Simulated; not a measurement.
# NaPt: densities and their differences

Aim: see in NaPt how the density differs from that of free atoms, which states sit where, how the functional moves the density, how the density follows a moved atom and how charge passes between sublattices. The geometry is as listed and is not relaxed.

Computed with an electronic-structure code (DFT r2SCAN, scalar-relativistic, plane waves, PAW, unless a step's input says otherwise).

**1. The starting structure**

It takes space group P-6m2 (No. 187, hexagonal). The conventional cell has a = 2.851 Å, b = 2.851 Å, c = 4.890 Å, α = 90.00°, β = 90.00°, γ = 120.00°. Na (site symmetry -6m2) is surrounded by 6 Na at 2.85 Å and 6 Pt at 2.95 Å. Around Pt (site symmetry -6m2) lie 6 Pt at 2.85 Å and 6 Na at 2.95 Å.

Coordinates:

```xyz
2
Lattice="2.8510 0.0000 0.0000 -1.4255 2.4690 0.0000 0.0000 0.0000 4.8898" Properties=species:S:1:pos:R:3 pbc="T T T"
Na    1.4255    0.8230    2.4449
Pt    0.0000    1.6460    0.0000
```

The structure comes from the Materials Project (structure only).

**2. Self-consistent density**

input.yaml

```yaml
crystal:
  lattice:
    - [2.8509691199, 0.0, 0.0]
    - [-1.42548456, 2.4690116833, 0.0]
    - [0.0, 0.0, 4.8898320008]
  atoms:
    - { symbol: Na, position: [0.66666667, 0.33333333, 0.5] }
    - { symbol: Pt, position: [0.33333333, 0.66666667, 0.0] }
basis:
  ecutwfc: 500
  fft_grid_basis: typed
kpoints:
  mp_grid: { grid: [15, 15, 8] }
hamiltonian:
  xc: r2scan
  pseudopotentials: { kind: paw }
scf:
  occupations: { method: gaussian, width: 0.05 }
output:
  forces: true
  stress: true
  eigenvalues: true
  bader: true
  write_density: true
  volumetric_format: npy
  elf: true
```

Launch:

```sh
dft run input.yaml --threads 1 --pin off --max-ram 2560MiB --backend cpu --events-out ev --progress --plain --runs-dir out
```

The log of the run, cut to the lines that bear on the results:

```text
Warning: RAYON_NUM_THREADS=1 ignored (pool sized by the plan → 1); use --threads N
[...]
Pseudopotentials: kind: paw
Pseudopotential: Na, paw, valence charge 9, recommended cutoff 500 eV (meta_gga), Na.paw
Pseudopotential: Pt, paw, valence charge 18, recommended cutoff 500 eV (meta_gga), Pt.paw
Functional definition: r2SCAN
[...]
Crystal: 2 atoms, lattice volume = 34.420 Å³
Basis set: ecut = 500 eV, 881 PW (Γ), exchange–correlation on 96×96×144 points (64 copies of the dense FFT grid, shifted against one another)
Bands: 18, of which v1, the nominal top of the filled ones, is band 14 counted from 1 (13 counted from 0)
Symmetry: 12 space group operations
Space group: P-6m2 (ITA 187), of the structure as read, at distance tolerance 3.3e-5 Å
k-points: 135 of 1800 (time reversal used)
[...]
SCF iter   1: F=—  HF=-14025.855619 eV  |F-HF|=—  |Δ(HF+E_count)|=         —  Δρ=1.82e-2  dr2=1.73e-1  dr2_τ=1.75e-2  ethr=1.77e-3  ⟨swp⟩=5.7  Hψ=10879  notcnv=0
[...]
SCF iter   8: F=-14025.843028 eV  HF=-14025.843028 eV  |F-HF|=4.52e-8  |Δ(HF+E_count)|=   2.32e-7  Δρ=1.43e-5  dr2=9.22e-8  dr2_τ=8.73e-9  ethr=3.70e-10  ⟨swp⟩=6.5  Hψ=10834  notcnv=0
[...]
SCF converged after 8 iterations
Free energy (F): -14025.843028 eV
[...]
E sigma→0 (E₀):  -14025.842411 eV
Entropy (-TS):   -0.001233 eV (-0.617 meV/atom)
Fermi energy:    12.736605 eV
[...]
--- Forces (eV/Å), atoms counted from 1 ---
  atom   1  Na    -0.00000000    -0.00000000     0.00000000
  atom   2  Pt    -0.00000000     0.00000000     0.00000000
[...]
--- Stress (GPa, compression-positive) ---
       -4.531621      -0.000000       0.000000
       -0.000000      -4.531621       0.000000
        0.000000       0.000000      -2.676409
  P = ⅓ Tr σ = -3.9132 GPa (-39.132 kbar)
--- Band table (eV; the first three rows and the last of 135) ---
  k-point 0: bands = ["-87.2541", "-42.4334", "-40.7946", "-40.7946", "-40.7269", "-12.7645", "-12.7641", "-12.7641", "4.9743", "8.3146", "9.8283", "9.8283", "11.7215", "11.7215", "13.1875", "16.8209", "28.9142", "30.2410"]
[...]
--- Bader charges: 2 sites ---
  site symbol  charge [e]  shift [e]
     0     Na      0.7524     0.0001
     1     Pt     -0.7524     0.0001
  estimated error of the sums over rays = 1.6e-4 e
```

Wall time 49 s (1 thread of Arm Neoverse N1, shared host); peak memory 0.47 GiB.

**3. The fields of the base run**

Density in a lattice plane of the grid's cell (edges 2.85 and 4.89 Å, at 0.333 of the third edge), which holds Na.

Ten even steps from '0' (0.04 e/Å³) to '9' (19.14 e/Å³):
```
00000000000000
00000000000000
00000000000000
00000000000000
00000000000000
00000000000000
00000000000000
00000000122100
00000001576310
00000002799520
00000001576310
00000000122100
00000000000000
00000000000000
00000000000000
00000000000000
00000000000000
00000000000000
00000000000000
00000000000000
```
Columns run along the first of these edges and rows up along the second, over one cell in 14 and 20 even steps from the bottom left corner. Atoms in the plane (fractional): Na at (0.67, 0.50).

ELF in the same plane.

Ten even steps from '0' (0.02) to '9' (0.61):
```
55665444444444
45555444444444
45555444444444
45555443323334
45554421101123
24543200000001
01321001455310
00110037999862
00000279866895
10000389634796
00000279866895
00110037999862
01321001455310
24543200000001
45554421101123
45555443323334
45555444444444
45555444444444
55665444444444
56665444444444
```
Columns run along the first of these edges and rows up along the second, over one cell in 14 and 20 even steps from the bottom left corner. Atoms in the plane (fractional): Na at (0.67, 0.50).

Both are smooth fields of the valence electrons: close to the nuclei they are not physical.

The reference for the deformation density is the superposition of neutral spherical atoms (taken from a run stopped after its first cycle, not shown).

Deformation density: the crystal less neutral atoms. These are valence pseudo-densities (PAW): inside the atomic spheres they are not the true ones.

Deformation density in a lattice plane of the grid's cell (edges 2.85 and 4.89 Å, at 0.333 of the third edge), which holds Na.

Ten even steps from '0' (-141.48 × 10⁻³ e/Å³) to '9' (50.07 × 10⁻³ e/Å³):
```
53223578999987
76666789999988
88888888999988
88888888888888
88888887777778
77887777666677
77777666555666
66666666676666
66666666888766
66666667888766
66666666888766
66666666676666
77777666555666
77887777666677
88888887777778
88888888888888
88888888999988
76666789999988
53223578999987
31002468999986
```
Columns run along the first of these edges and rows up along the second, over one cell in 14 and 20 even steps from the bottom left corner. Atoms in the plane (fractional): Na at (0.67, 0.50).

> Describe the bonding charge.

Na–Na (2.85 Å): Δρ is −0.02 e/Å³ at the midpoint.
Pt–Pt (2.85 Å): Δρ is +0.05 e/Å³ at the midpoint.
Na–Pt (2.95 Å): Δρ is +0.02 e/Å³ at the midpoint.
In all about 0.22 e an atom is rearranged against the free atoms.
Bader charges: Na +0.75 and Pt −0.75 e.

**4. Densities by energy window**

The windows are set from the levels of the base run, in eV from its Fermi level.

input.yaml: that of step 2 with these lines changed.

```diff
@@ -18,9 +18,27 @@
   occupations: { method: gaussian, width: 0.05 }
+  n_extra_bands: 6
 output:
   forces: true
-  stress: true
+  stress: false
   eigenvalues: true
-  bader: true
-  write_density: true
+  bader: false
+  write_density: false
   volumetric_format: npy
-  elf: true
+  band_densities:
+    - { e_range: [-0.25, 0.25] }
+    - { e_range: [-1.2, 0.0] }
+    - { e_range: [0.0, 1.2] }
+    - { e_range: [-7.78, -5.17] }
+    - { e_range: [-5.17, -2.59] }
+    - { e_range: [-25.85, -25.4] }
+  dos:
+    e_range: [-30, 8]
+    de: 0.02
+    method: { smearing: { sigma: 0.03, scheme: gaussian } }
+    projected: { site_lists: { Na: [Na], Pt: [Pt] } }
+checkpoint:
+  read: start.run
+  write: ck
+  compress: false
+  write_wavefunctions: false
+  write_every: 100000
```

Launch:

```sh
dft run input.yaml --threads 1 --pin off --max-ram 2560MiB --backend cpu --events-out ev --progress --plain --runs-dir out
```

The log of the run, cut to the lines that bear on the results:

```text
Warning: RAYON_NUM_THREADS=1 ignored (pool sized by the plan → 1); use --threads N
scf.n_extra_bands = 6 over 14 filled bands (N_el = 27.0): the run solves 20 bands
[...]
[... 4 set-up lines as earlier in the session ...]
[...]
Crystal: 2 atoms, lattice volume = 34.420 Å³
Basis set: ecut = 500 eV, 881 PW (Γ), exchange–correlation on 96×96×144 points (64 copies of the dense FFT grid, shifted against one another)
Bands: 20, of which v1, the nominal top of the filled ones, is band 14 counted from 1 (13 counted from 0)
[... 2 set-up lines as earlier in the session ...]
k-points: 135 of 1800 (time reversal used)
[...]
  atom   1  Na     0.00000000    -0.00000000     0.00000000
  atom   2  Pt    -0.00000000    -0.00000000     0.00000000
[...]
--- Band table (eV; the first three rows and the last of 135) ---
  k-point 0: bands = ["-87.2535", "-42.4336", "-40.7941", "-40.7941", "-40.7263", "-12.7647", "-12.7643", "-12.7643", "4.9744", "8.3149", "9.8286", "9.8286", "11.7219", "11.7219", "13.1875", "16.8210", "28.9143", "30.2410", "30.2410", "30.8556"]
[...]
--- Band densities, each state counted as filled ---
  window                                       electrons  max residual (eV)  cut levels
  e_range: [-0.25, 0.25]                        0.375556             4.4e-5           0
  e_range: [-1.2, 0]                            0.906667             1.1e-6           0
  e_range: [0, 1.2]                             0.794444             4.9e-5           0
  e_range: [-7.78, -5.17]                       1.102222             1.1e-6           0
  e_range: [-5.17, -2.59]                       5.552222             1.3e-6           0
  e_range: [-25.85, -25.4]                      6.000000             1.0e-6           0
```

Wall time 26 s (1 thread of Arm Neoverse N1, shared host); peak memory 0.47 GiB.

| window (eV from the Fermi level) | what it holds | electrons a cell | main Löwdin character |
| --- | --- | --- | --- |
| −25.85 to −25.40 eV | a separate group of bands (semicore or deep states) | 6.00 | Na 2p (over 95 %) |
| −7.8 to −5.2 eV | the lower third of the occupied valence band | 1.10 | Pt 5d (45 %), Pt 6s (45 %) and Na 3s (10 %) |
| −5.2 to −2.6 eV | the middle third of the occupied valence band | 5.55 | Pt 5d (85 %) |
| −1.2 to 0.0 eV | the filled states just under the Fermi level | 0.91 | Pt 5d (85 %) and Na 3s (10 %) |
| −0.25 to +0.25 eV | the states at the Fermi level | 0.38 | Pt 5d (75 %), Na 3s (15 %) and Pt 6s (10 %) |
| 0.0 to +1.2 eV | the empty states just over the Fermi level | 0.79 | Pt 5d (55 %), Na 3s (30 %) and Pt 6s (15 %) |

Density of the states at the Fermi level, scaled to one electron a cell, in a lattice plane of the grid's cell (edges 2.85 and 4.89 Å, at 0.333 of the third edge), which holds Na.

Ten even steps from '0' (1.64 × 10⁻³ per Å³) to '9' (189.38 × 10⁻³ per Å³):
```
46775421000012
23333210000001
11111000000000
00000000000000
00000000000000
00000000000000
00000000000000
00000000000000
00000000000000
00000000011000
00000000000000
00000000000000
00000000000000
00000000000000
00000000000000
00000000000000
11111000000000
23333210000001
46775421000012
58997521000013
```
Columns run along the first of these edges and rows up along the second, over one cell in 14 and 20 even steps from the bottom left corner. Atoms in the plane (fractional): Na at (0.67, 0.50).

Projected on a minimal set of atomic orbitals (Löwdin), they are Pt 5d (75 %), Na 3s (15 %) and Pt 6s (10 %). In space (atomic cells sized by Bader volumes) the density divides as Pt about 90 % and Na about 10 %. 

(Continued in part 2 of 2.)
